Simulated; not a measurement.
# BaBr2: one candidate of a structure search, part 3 of 3

The task: take a trial cell of BaBr2 to zero force and stress.

unnamed code; DFT PBE+D3(BJ), scalar-relativistic, plane waves, PAW. The steps go on from the part before.

## Step 4: Changing settings: pseudopotentials.kind paw, pseudopotentials.source jth, ecutwfc left out

input.yaml reads:

```yaml
crystal:
  lattice:
    - [-2.120735663, 2.120735663, 5.2436091868]
    - [2.120735663, -2.120735663, 5.2436091868]
    - [2.120735663, 2.120735663, -5.2436091868]
  atoms:
    - { symbol: Ba, position: [0.0, 0.0, 0.0] }
    - { symbol: Br, position: [0.6573623935, 0.6573623935, 0.0] }
    - { symbol: Br, position: [0.3426376065, 0.3426376065, 0.0] }
kpoints:
  mp_grid: { grid: [8, 8, 8] }
hamiltonian:
  xc: pbe
  dispersion: d3bj
  pseudopotentials: { kind: paw, source: jth }
scf:
  occupations: { method: gaussian, width: 0.02 }
output:
  forces: true
  eigenvalues: true
  stress: true
```

On the command line:

```
dft run input.yaml --threads 1 --pin off --max-ram 2560MiB --backend cpu --events-out ev --progress --plain --runs-dir out
```

Output:

```text
Warning: <dir> the checks of this Ba dataset prove no rule for summing its radial tables, as where they were carried onto another mesh than they were made on, and Gregory's rule is taken, under which a leading mesh point left out moves its sums only by what lay on the interval it spanned. That does not make them correct, and they differ from Quantum ESPRESSO's on this file; a re-export a fraction of a mesh step off can move them. hamiltonian.pseudopotentials.radial_quadrature: simpson_from_first_knot sums it by `pw.x`'s rule; on a PAW file no value gives `pw.x`'s numbers. What more to know: hamiltonian.pseudopotentials.radial_quadrature, in the input reference
Warning: <dir> the checks of this Br dataset prove no rule for summing its radial tables, as where they were carried onto another mesh than they were made on, and Gregory's rule is taken, under which a leading mesh point left out moves its sums only by what lay on the interval it spanned. That does not make them correct, and they differ from Quantum ESPRESSO's on this file; a re-export a fraction of a mesh step off can move them. hamiltonian.pseudopotentials.radial_quadrature: simpson_from_first_knot sums it by `pw.x`'s rule; on a PAW file no value gives `pw.x`'s numbers. What more to know: hamiltonian.pseudopotentials.radial_quadrature, in the input reference
Warning: RAYON_NUM_THREADS=1 ignored (pool sized by the plan → 1); use --threads N
basis.fft_grid_basis auto: the FFT boxes are laid along the combinations [[1, 0, 1], [0, 1, 1], [0, 0, 1]] of the cell's own vectors, 4.241, 4.241 and 6.041 Å long. The dense box has 45×45×64 points. Along the cell's own vectors, as sized, it would have 64×64×64, 2.02 times as many. Of the 16 symmetry operations that the crystal satisfies within crystal.symmetry.tolerance (time reversal apart; of a slab, those that keep its plane) the dense box along the cell's own vectors carries 16, and the one as laid loses 12 of those. basis.fft_grid_basis: typed keeps the cell's own vectors: state it where this run's energies or levels are differenced outside the engine with another run's, or held beside a run that keeps those vectors.
Engine: dft, x86_64-unknown-linux-gnu
Pseudopotentials: kind: paw
Pseudopotential: Ba, paw, valence charge 10, recommended cutoff 660 eV (normal), Ba.paw
Pseudopotential: Br, paw, valence charge 7, recommended cutoff 300 eV (normal), Br.paw
Functional definition: PBE
  parameter kappa = 0.804
  parameter beta = 0.06672455060314922
  exchange = pbe_x(kappa = kappa, mu = beta*pi^2/3)
  correlation = pbe_c(beta = beta)
Crystal: 3 atoms, lattice volume = 94.333 Å³
Basis set: ecut = 660 eV, 3629 PW (Γ), FFT grids on a1+a3, a2+a3, a3, exchange–correlation on 90×90×128 points (8 copies of the dense FFT grid, shifted against one another)
Bands: 16, of which v1, the nominal top of the filled ones, is band 12 counted from 1 (11 counted from 0)
Symmetry: 16 space group operations
Space group: I4/mmm (ITA 139), of the structure as read, at distance tolerance 4.6e-5 Å
k-points: 59 of 512
Non-local potential: Ba, projectors of the file, l = 0: 2, l = 1: 2, l = 2: 2
Non-local potential: Br, projectors of the file, l = 0: 2, l = 1: 2
PAW form: soft (Blöchl's): semilocal exchange-correlation on the pseudo side does not see the compensation charge
PAW one-centre angular grid: Ba, 590 points (default); XC on 64 Gauss nodes
PAW one-centre angular grid: Br, 110 points (default); XC on 64 Gauss nodes
Initial density: superposition of atomic densities (chi_scale 0.1, normalization cell, long waves kept (reshape's long-wave potential 0.00 eV rms))
Initial wavefunctions: pseudopotential atomic-orbital guess
Functional: x = pbe(κ = 0.804, μ = 0.2195149727645171), c = pbe(β = 0.06672455060314922)
SCF iter   1: F=—  HF=-11503.728525 eV  |F-HF|=—  |Δ(HF+E_count)|=         —  Δρ=4.51e-2  dr2=3.55e0  ethr=3.10e-3  ⟨swp⟩=11.7  Hψ=7744  notcnv=0
preconditioner: auto → none  [insulator: Δε(μ)=0.590 eV  Ē_g=10.960 eV  σ=0.020 eV  W_gap=1.00  n_scr=14 (ndim 8)  ℏωp=17.9 eV  f_vac=0.001  D(μ)=0.00/eV (n_scr^D=0)  ε∞_Penn≈3.7]
SCF iter   2: F=—  HF=-11502.741760 eV  |F-HF|=—  |Δ(HF+E_count)|=   9.87e-1  Δρ=1.83e-2  dr2=5.35e-1  ethr=3.10e-3  ⟨swp⟩=4.0  Hψ=2846  notcnv=0
SCF iter   3: F=—  HF=-11502.584471 eV  |F-HF|=—  |Δ(HF+E_count)|=   1.57e-1  Δρ=8.76e-3  dr2=3.71e-2  ethr=2.23e-3  ⟨swp⟩=3.2  Hψ=1712  notcnv=0
SCF iter   4: F=—  HF=-11502.587070 eV  |F-HF|=—  |Δ(HF+E_count)|=   2.60e-3  Δρ=1.27e-3  dr2=1.87e-3  ethr=1.55e-4  ⟨swp⟩=2.6  Hψ=2016  notcnv=0  defer=2
SCF iter   5: F=—  HF=-11502.587103 eV  |F-HF|=—  |Δ(HF+E_count)|=   3.37e-5  Δρ=2.73e-4  dr2=5.98e-5  ethr=7.79e-6  ⟨swp⟩=3.1  Hψ=1818  notcnv=0
SCF iter   6: F=—  HF=-11502.587347 eV  |F-HF|=—  |Δ(HF+E_count)|=   2.44e-4  Δρ=9.91e-5  dr2=1.96e-5  ethr=2.49e-7  ⟨swp⟩=2.3  Hψ=1660  notcnv=0
SCF iter   7: F=—  HF=-11502.587344 eV  |F-HF|=—  |Δ(HF+E_count)|=   3.24e-6  Δρ=2.34e-5  dr2=1.38e-6  ethr=8.18e-8  ⟨swp⟩=2.0  Hψ=1298  notcnv=0
SCF iter   8: F=-11502.587344 eV  HF=-11502.587344 eV  |F-HF|=9.98e-9  |Δ(HF+E_count)|=   2.50e-7  Δρ=2.96e-6  dr2=1.94e-8  ethr=4.17e-10  ⟨swp⟩=6.2  Hψ=5477  notcnv=0
SCF 1 converged in 8 iterations: F = -11502.587344 eV  dr2 = 1.94e-8
SCF converged after 8 iterations
Free energy (F): -11502.587344 eV
Harris-Foulkes:  -11502.587344 eV  (|F-HF|=9.98e-9)
Internal energy: -11502.587344 eV  (E = F + TS)
E sigma→0 (E₀):  -11502.587344 eV
Fermi energy:    6.831687 eV
--- Per-component energies (eV) ---
  E_band       = -62.149582
  E_kinetic    = 508.238349
  E_local      = -408.819724  (includes V_loc(G=0)·N_el)
  E_nonlocal   = -91.637351
  E_hartree    = 164.038222
  E_xc         = -597.742344
  E_vxc        = -468.053036  (∫ρ·V_xc dr)
  E_paw        = -9796.411753  (= ΣΔE_a)
  E_vpaw       = 70.045473  (= ΣTr[D̂ρ^β])
  E_aug_tail   = -0.000072  (compensation charges beyond the density's cutoff)
  E_ewald      = -1279.388393
  E_disp       = -0.864276  (pairwise vdW)
  E_smearing   = -0.000000  (= −TS)
  E_closure    = 0.000000  (closes the sum)
  Σ components = -11502.587344   (vs F -11502.587344, Δ=0.00e0)
--- Forces (eV/Å), atoms counted from 1 ---
  atom   1  Ba     0.00000000     0.00000000     0.00000000
  atom   2  Br     0.00000000    -0.00000000     0.01949802
  atom   3  Br     0.00000000    -0.00000000    -0.01949802
  max |Σ_I F_I| component: 8.67e-18 eV/Å
--- Stress (GPa, compression-positive) ---
        0.362736      -0.000000       0.000000
       -0.000000       0.362736      -0.000000
        0.000000       0.000000       0.269829
  P = ⅓ Tr σ = 0.3318 GPa (3.318 kbar)
--- Band table (eV; the first three rows and the last of 59) ---
  k-point 0: bands = ["-21.0807", "-8.2272", "-7.4370", "-6.1242", "-6.1242", "-6.0313", "2.3861", "3.8543", "3.8543", "4.9762", "4.9762", "5.5535", "8.2502", "9.7067", "11.4765", "11.9988"]
  k-point 1: bands = ["-21.0720", "-8.2420", "-7.4121", "-6.1792", "-6.0957", "-6.0712", "2.5263", "3.6370", "4.0443", "4.3406", "4.8638", "5.5543", "8.8093", "10.4027", "11.4708", "11.7056"]
  k-point 2: bands = ["-21.0516", "-8.1953", "-7.4017", "-6.3087", "-6.1690", "-6.0699", "2.5336", "3.1812", "3.8107", "4.2457", "4.7059", "5.6601", "10.1915", "10.5080", "10.6269", "11.5450"]
  k-point 58: bands = ["-21.0786", "-8.2402", "-7.6633", "-6.1324", "-6.1324", "-5.7581", "3.2820", "3.9274", "3.9274", "4.5257", "5.1000", "5.1000", "8.0031", "9.6518", "11.5374", "11.6127"]
```

Wall time 14 s (1 thread of AMD EPYC (Zen 3), shared host); peak memory 0.51 GiB.

| run | ending | energy change | pressure (GPa) | gap (eV) | force (eV/Å) | cycles | time |
| --- | --- | --- | --- | --- | --- | --- | --- |
| step 3 | converged | - | 0.0 | 2.39 | 0.00 | - | 2.6 min |
| variant | converged | not comparable | 0.3 | 2.34 | 0.02 | 8 | 14 s |

After a change of potentials the difference of the totals has no physical meaning; the pressure goes from 0.0 to 0.3 GPa and the gap on the mesh goes from 2.39 to 2.34 eV. The cutoff changed too.

## Step 5: Second relaxation, mesh chosen anew

input.yaml reads:

```yaml
crystal:
  lattice:
    - [-2.120735663, 2.120735663, 5.2436091868]
    - [2.120735663, -2.120735663, 5.2436091868]
    - [2.120735663, 2.120735663, -5.2436091868]
  atoms:
    - { symbol: Ba, position: [0.0, 0.0, 0.0] }
    - { symbol: Br, position: [0.6573623935, 0.6573623935, 0.0] }
    - { symbol: Br, position: [0.3426376065, 0.3426376065, 0.0] }
basis:
  ecutwfc: 420
kpoints:
  mp_grid: { grid: [10, 10, 10] }
hamiltonian:
  xc: pbe
  dispersion: d3bj
scf:
  occupations: { method: gaussian, width: 0.02 }
output:
  forces: true
  stress: true
  eigenvalues: true
relax:
  adjacent_minimum: "off"
  f_tol: 0.01
  max_steps: 80
  cell: { stress_tol: 0.05 }
```

On the command line:

```
dft run input.yaml --threads 1 --pin off --max-ram 2560MiB --backend cpu --events-out ev --progress --plain --runs-dir out
```

Output:

```text
Warning: RAYON_NUM_THREADS=1 ignored (pool sized by the plan → 1); use --threads N
basis.fft_grid_basis auto: the FFT boxes are laid along the combinations [[1, 0, 1], [0, 1, 1], [0, 0, 1]] of the cell's own vectors, 4.241, 4.241 and 6.041 Å long. The dense box has 30×30×45 points. Along the cell's own vectors, as sized, it would have 45×45×45, 2.25 times as many. Of the 16 symmetry operations that the crystal satisfies within crystal.symmetry.tolerance (time reversal apart; of a slab, those that keep its plane) the dense box along the cell's own vectors carries 16, and the one as laid loses 12 of those. basis.fft_grid_basis: typed keeps the cell's own vectors: state it where this run's energies or levels are differenced outside the engine with another run's, or held beside a run that keeps those vectors.
Engine: dft, x86_64-unknown-linux-gnu
Pseudopotentials: kind: paw
Pseudopotential: Ba, paw, valence charge 10, recommended cutoff 420 eV (normal), Ba.paw
Pseudopotential: Br, paw, valence charge 7, recommended cutoff 420 eV (normal), Br.paw
Functional definition: PBE
  parameter kappa = 0.804
  parameter beta = 0.06672455060314922
  exchange = pbe_x(kappa = kappa, mu = beta*pi^2/3)
  correlation = pbe_c(beta = beta)
Crystal: 3 atoms, lattice volume = 94.333 Å³
Basis set: ecut = 420 eV, 1817 PW (Γ), FFT grids on a1+a3, a2+a3, a3, exchange–correlation on 60×60×90 points (8 copies of the dense FFT grid, shifted against one another)
Bands: 16, of which v1, the nominal top of the filled ones, is band 12 counted from 1 (11 counted from 0)
Symmetry: 16 space group operations
Space group: I4/mmm (ITA 139), of the structure as read, at distance tolerance 4.6e-5 Å
k-points: 102 of 1000
Non-local potential: Ba, projectors of the file, l = 0: 3, l = 1: 2, l = 2: 2, l = 3: 2
Non-local potential: Br, projectors of the file, l = 0: 2, l = 1: 2, l = 2: 2
PAW form: soft (Blöchl's): semilocal exchange-correlation on the pseudo side does not see the compensation charge
PAW one-centre angular grid: Ba, 194 points (default); XC on 64 Gauss nodes
PAW one-centre angular grid: Br, 110 points (default); XC on 64 Gauss nodes
Initial density: superposition of atomic densities (neutral atoms: chi_scale 0, normalization atom), corrected by the library's trained network
Initial wavefunctions: pseudopotential atomic-orbital guess
Functional: x = pbe(κ = 0.804, μ = 0.2195149727645171), c = pbe(β = 0.06672455060314922)
SCF iter   1: F=—  HF=-11522.942619 eV  |F-HF|=—  |Δ(HF+E_count)|=         —  Δρ=9.59e-4  dr2=1.23e-3  ethr=1.77e-3  ⟨swp⟩=10.1  Hψ=12200  notcnv=0
preconditioner: auto → none  [insulator: Δε(μ)=2.381 eV  Ē_g=11.695 eV  σ=0.020 eV  W_gap=1.00  n_scr=14 (ndim 8)  ℏωp=17.9 eV  f_vac=0.000  D(μ)=0.00/eV (n_scr^D=0)  ε∞_Penn≈3.4]
SCF iter   2: F=—  HF=-11522.943147 eV  |F-HF|=—  |Δ(HF+E_count)|=   5.28e-4  Δρ=5.43e-4  dr2=3.62e-4  ethr=5.13e-6  ⟨swp⟩=3.2  Hψ=4828  notcnv=0
SCF iter   3: F=—  HF=-11522.943299 eV  |F-HF|=—  |Δ(HF+E_count)|=   1.52e-4  Δρ=2.23e-4  dr2=4.02e-5  ethr=1.51e-6  ⟨swp⟩=2.1  Hψ=2719  notcnv=0
SCF iter   4: F=—  HF=-11522.943333 eV  |F-HF|=—  |Δ(HF+E_count)|=   3.37e-5  Δρ=1.02e-4  dr2=6.01e-6  ethr=1.67e-7  ⟨swp⟩=2.7  Hψ=2711  notcnv=0
SCF iter   5: F=—  HF=-11522.943354 eV  |F-HF|=—  |Δ(HF+E_count)|=   2.06e-5  Δρ=2.74e-5  dr2=6.50e-7  ethr=2.50e-8  ⟨swp⟩=2.0  Hψ=2754  notcnv=0
SCF iter   6: F=-11522.943355 eV  HF=-11522.943355 eV  |F-HF|=2.43e-8  |Δ(HF+E_count)|=   1.10e-6  Δρ=8.14e-6  dr2=7.67e-8  ethr=4.17e-10  ⟨swp⟩=6.9  Hψ=9040  notcnv=0
SCF 1 converged in 6 iterations: F = -11522.943355 eV  dr2 = 7.67e-8
relax step   1: F+E_penalty+E_count = -11522.94335481 eV  Δ(F+E_penalty+E_count) = +0.000e0 eV  max|allowed force component| = 2.903e-3 eV/Å  Δτ_max = 0.0000 Å  P = +0.007 GPa  Ω = 94.333 Å³  (6 SCF iters, dr2 threshold 1.00e-7 eV, accepted)
Initial density: handed on by an earlier stage of this run
Initial wavefunctions: pseudopotential atomic-orbital guess (no wavefunctions were taken with the density)
iter 1 solved again at ethr=4.46e-6 eV; its pass at ethr=3.10e-3 eV (dr2=1.07e-3 eV) is discarded
SCF iter   1: F=—  HF=-11522.943352 eV  |F-HF|=—  |Δ(HF+E_count)|=         —  Δρ=9.50e-6  dr2=1.10e-7  ethr=4.46e-6  ⟨swp⟩=3.2  Hψ=16599  notcnv=0
eigensolver tolerance schedule: the retry pair's looser diagonalisation over-reported the residual by 9750.65 of it (diagonalisation noise at an unbounded share of the residual, at the tolerance the schedule requests for it); recorded, not acted on — ethr = c·dr2/N_el stays at c = 1.0e-1
preconditioner: auto → none  [insulator: Δε(μ)=2.419 eV  Ē_g=11.712 eV  σ=0.020 eV  W_gap=1.00  n_scr=14 (ndim 8)  ℏωp=17.9 eV  f_vac=0.000  D(μ)=0.00/eV (n_scr^D=0)  ε∞_Penn≈3.3]
SCF iter   2: F=—  HF=-11522.943355 eV  |F-HF|=—  |Δ(HF+E_count)|=   2.51e-6  Δρ=4.42e-6  dr2=2.11e-8  ethr=4.57e-10  ⟨swp⟩=3.7  Hψ=4368  notcnv=0
SCF iter   3: F=—  HF=-11522.943355 eV  |F-HF|=—  |Δ(HF+E_count)|=   8.77e-9  Δρ=2.40e-6  dr2=2.68e-9  ethr=8.79e-11  ⟨swp⟩=2.0  Hψ=2249  notcnv=0
SCF iter   4: F=—  HF=-11522.943355 eV  |F-HF|=—  |Δ(HF+E_count)|=   1.33e-8  Δρ=5.62e-7  dr2=5.31e-10  ethr=1.12e-11  ⟨swp⟩=2.0  Hψ=2754  notcnv=0
SCF iter   5: F=—  HF=-11522.943355 eV  |F-HF|=—  |Δ(HF+E_count)|=  8.37e-11  Δρ=2.23e-7  dr2=4.23e-11  ethr=2.21e-12  ⟨swp⟩=2.0  Hψ=2288  notcnv=0
SCF iter   6: F=-11522.943355 eV  HF=-11522.943355 eV  |F-HF|=0.00e0  |Δ(HF+E_count)|=  1.27e-11  Δρ=8.41e-8  dr2=3.82e-12  ethr=1.00e-12  ⟨swp⟩=6.1  Hψ=8064  notcnv=0
SCF 2 converged in 6 iterations: F = -11522.943355 eV  dr2 = 3.82e-12
relax step   2: F+E_penalty+E_count = -11522.94335485 eV  Δ(F+E_penalty+E_count) = -4.038e-8 eV  max|allowed force component| = 2.917e-3 eV/Å  Δτ_max = 0.0000 Å  P = +0.007 GPa  Ω = 94.333 Å³  stress off target by 2.51e-2 GPa  SCF on the basis re-selected at this cell (its energy is not comparable with the rows above)  (6 SCF iters)
basis re-selected at this cell: Δ(F+E_penalty+E_count) = -4.038e-8 eV, ΔP = -0.000 GPa vs the last step (what re-selecting the basis moved, of the pressure what is left beyond the Pulay correction that the steps carried, after the strain that the cell walked since its last selection, with what the two solves' SCF thresholds leave and, on support functions, any second-order correction that the steps lacked; it is no measure of the basis error at this ecutwfc). This SCF's stress stands 2.51e-2 GPa from its target on what of the cell is left free (relax.cell.stress_tol is 5.00e-2 GPa) and its largest allowed force component is 2.92e-3 eV/Å (relax.f_tol is 1.00e-2 eV/Å): within both
SCF converged after 6 iterations
Free energy (F): -11522.943355 eV
Harris-Foulkes:  -11522.943355 eV  (|F-HF|=0.00e0)
Internal energy: -11522.943355 eV  (E = F + TS)
E sigma→0 (E₀):  -11522.943355 eV
Fermi energy:    6.777903 eV
--- Per-component energies (eV) ---
  E_band       = -62.795942
  E_kinetic    = 436.653920
  E_local      = -625.045493  (includes V_loc(G=0)·N_el)
  E_nonlocal   = 197.472742
  E_hartree    = 166.012960
  E_xc         = -698.778716
  E_vxc        = -345.000413  (∫ρ·V_xc dr)
  E_paw        = -9719.006097  (= ΣΔE_a)
  E_vpaw       = -58.902599  (= ΣTr[D̂ρ^β])
  E_aug_tail   = -0.000002  (compensation charges beyond the density's cutoff)
  E_ewald      = -1279.388393
  E_disp       = -0.864276  (pairwise vdW)
  E_smearing   = -0.000000  (= −TS)
  E_closure    = 0.000000  (closes the sum)
  Σ components = -11522.943355   (vs F -11522.943355, Δ=0.00e0)
--- Forces (eV/Å), atoms counted from 1 ---
  atom   1  Ba     0.00000000    -0.00000000    -0.00000000
  atom   2  Br    -0.00000000     0.00000000    -0.00291750
  atom   3  Br     0.00000000    -0.00000000     0.00291750
  max |Σ_I F_I| component: 1.97e-31 eV/Å
--- Stress (GPa, compression-positive) ---
        0.023139       0.000000       0.000000
        0.000000       0.023139       0.000000
        0.000000      -0.000000      -0.025135
  P = ⅓ Tr σ = 0.0070 GPa (0.070 kbar)
--- Band table (eV; the first three rows and the last of 102) ---
  k-point 0: bands = ["-21.0549", "-8.2745", "-7.4803", "-6.1080", "-6.1080", "-6.0247", "2.3434", "3.8083", "3.8083", "4.9153", "4.9153", "5.5116", "8.2335", "9.6865", "11.4585", "11.7576"]
  k-point 1: bands = ["-21.0493", "-8.2852", "-7.4642", "-6.1442", "-6.0716", "-6.0675", "2.4411", "3.6638", "3.9370", "4.4678", "4.8431", "5.5057", "8.5867", "10.1980", "11.4938", "11.9361"]
  k-point 2: bands = ["-21.0346", "-8.2744", "-7.4445", "-6.2372", "-6.1409", "-6.0351", "2.5393", "3.3236", "3.8732", "4.1455", "4.7139", "5.5629", "9.5103", "10.6131", "10.8948", "11.2907"]
  k-point 101: bands = ["-21.0529", "-8.2807", "-7.7115", "-6.1164", "-6.1164", "-5.7521", "3.2415", "3.8709", "3.8709", "4.4585", "5.0538", "5.0538", "7.9872", "9.6332", "11.5110", "11.5926"]
--- Relaxed structure (1 steps of the walk, 1 accepted, 1 SCFs on fresh bases) ---
  F+E_penalty+E_count = -11522.94335485 eV   max|allowed force component| = 2.917e-3 eV/Å   (the final SCF, on the basis selected at the relaxed cell)
  cell:  # Å, volume = 94.3329 Å³
    - [-2.120735663, 2.120735663, 5.2436091868]
    - [2.120735663, -2.120735663, 5.2436091868]
    - [2.120735663, 2.120735663, -5.2436091868]
  atoms:
    - { symbol: Ba, position: [0.0, 0.0, 0.0] }
    - { symbol: Br, position: [0.6573623935, 0.6573623935, 0.0] }
    - { symbol: Br, position: [0.3426376065000001, 0.3426376065000001, 0.0] }
```

It took 34 s on 1 thread of AMD EPYC (Zen 3), shared host; peak memory 0.48 GiB.

Step by step:

```csv
step,energy from step 1 (eV/cell),largest force component (eV/Å),pressure (GPa),volume (Å³)
1,0.0000,0.0029,0.01,94.33
2,0.0000,0.0029,0.01,94.33
```

Step 1 is the start. Step 2 repeats the geometry before it on a plane-wave basis chosen anew for that cell, so its energy need not be comparable with the rows above.

Lengths and angles in the start's conventional setting:

|  | before | after | change |
| --- | --- | --- | --- |
| a (Å) | 4.241 | 4.241 | 0.0 % |
| b (Å) | 4.241 | 4.241 | 0.0 % |
| c (Å) | 10.487 | 10.487 | 0.0 % |
| volume (Å³/atom) | 31.44 | 31.44 | 0.0 % |
| shortest distance (Å) | 3.301 | 3.301 | 0.0 % |
| space group (0.01 Å) | I4/mmm | I4/mmm | same |

Forces and stress were held to the start's 16 operations: a distortion of lower symmetry was not tested.

## Step 6: The same system, input altered

input.yaml: that of step 5 with these lines changed.

```diff
@@ -14,3 +14,3 @@
 hamiltonian:
-  xc: pbe
+  xc: gga
   dispersion: d3bj
@@ -18,10 +18,6 @@
   occupations: { method: gaussian, width: 0.02 }
+  max_iter: 60
 output:
   forces: true
+  eigenvalues: true
   stress: true
-  eigenvalues: true
-relax:
-  adjacent_minimum: "off"
-  f_tol: 0.01
-  max_steps: 80
-  cell: { stress_tol: 0.05 }
```

On the command line:

```
dft run input.yaml --threads 1 --pin off --max-ram 2560MiB --backend cpu --events-out ev --progress --plain --runs-dir out
```

Output:

```text
Error: YAML parse error: error: line 15 column 7: hamiltonian.xc: unknown variant `gga`, expected one of `lda`, `lda-pw`, `pw92`, `pbe`, `pbesol`, `rpbe`, `revpbe`, `blyp`, `pbe0`, `revpbe0`, `b3lyp`, `b3lyp5`, `hse06`, `wpbeh`, `hiss`, `lc_wpbe`, `cam_b3lyp`, `hf`, `r2scan`, `r2scanh`, `r2scan0`, `r2scan50`
  --> <input>:15:7
   |
13 |   mp_grid: { grid: [10, 10, 10] }
14 | hamiltonian:
15 |   xc: gga
   |       ^ hamiltonian.xc: unknown variant `gga`, expected one of `lda`, `lda-pw`, `pw92`, `pbe`, `pbesol`, `rpbe`, `revpbe`, `blyp`, `pbe0`, `revpbe0`, `b3lyp`, `b3lyp5`, `hse06`, `wpbeh`, `hiss`, `lc_wpbe`, `cam_b3lyp`, `hf`, `r2scan`, `r2scanh`, `r2scan0`, `r2scan50`
16 |   dispersion: d3bj
17 | scf:
   |
```

Run time: 0.07 s. Hardware: 1 thread of AMD EPYC (Zen 3), shared host; peak memory 0.026 GiB.

## Step 7: Reading the log

The program refused the input before any cycle. It says: «line 15 column 7: hamiltonian.xc: unknown variant `gga`, expected one of `lda`, `lda-pw`, `pw92`, `pbe`, `pbesol`, `rpbe`, `revpbe`, `blyp`, ...»

The suspect setting: hamiltonian.xc is gga. No functional of that name is defined in this program.

What to do: set hamiltonian.xc to pbe. Any name on the list would pass the check; a listed functional of a like name need not be the same functional.

## Step 8: What came out

This closing draws on all 3 parts. Changes of volume or cell count from the first structure of part 1.

| quantity | value |
| --- | --- |
| symmetry at the end (tolerance 0.02 Å) | space group I4/mmm (No. 139) |
| conventional cell | a = 4.241 Å, b = 4.241 Å, c = 10.487 Å, α = 90.00°, β = 90.00°, γ = 90.00° |
| volume | 31.44 Å³/atom |
| energy over the elements | -2.14 eV/atom |
| gap on the mesh | 2.42 eV |

**Reading.** The space group I4/mmm (No. 139) is kept, and the volume per atom shrinks by 6.3 % from the first guess. It lies below the elements, which doesn't yet make it stable: competing phases were not computed in this session. No finished test with a distortion of lower symmetry is shown, so the end may be a saddle point.
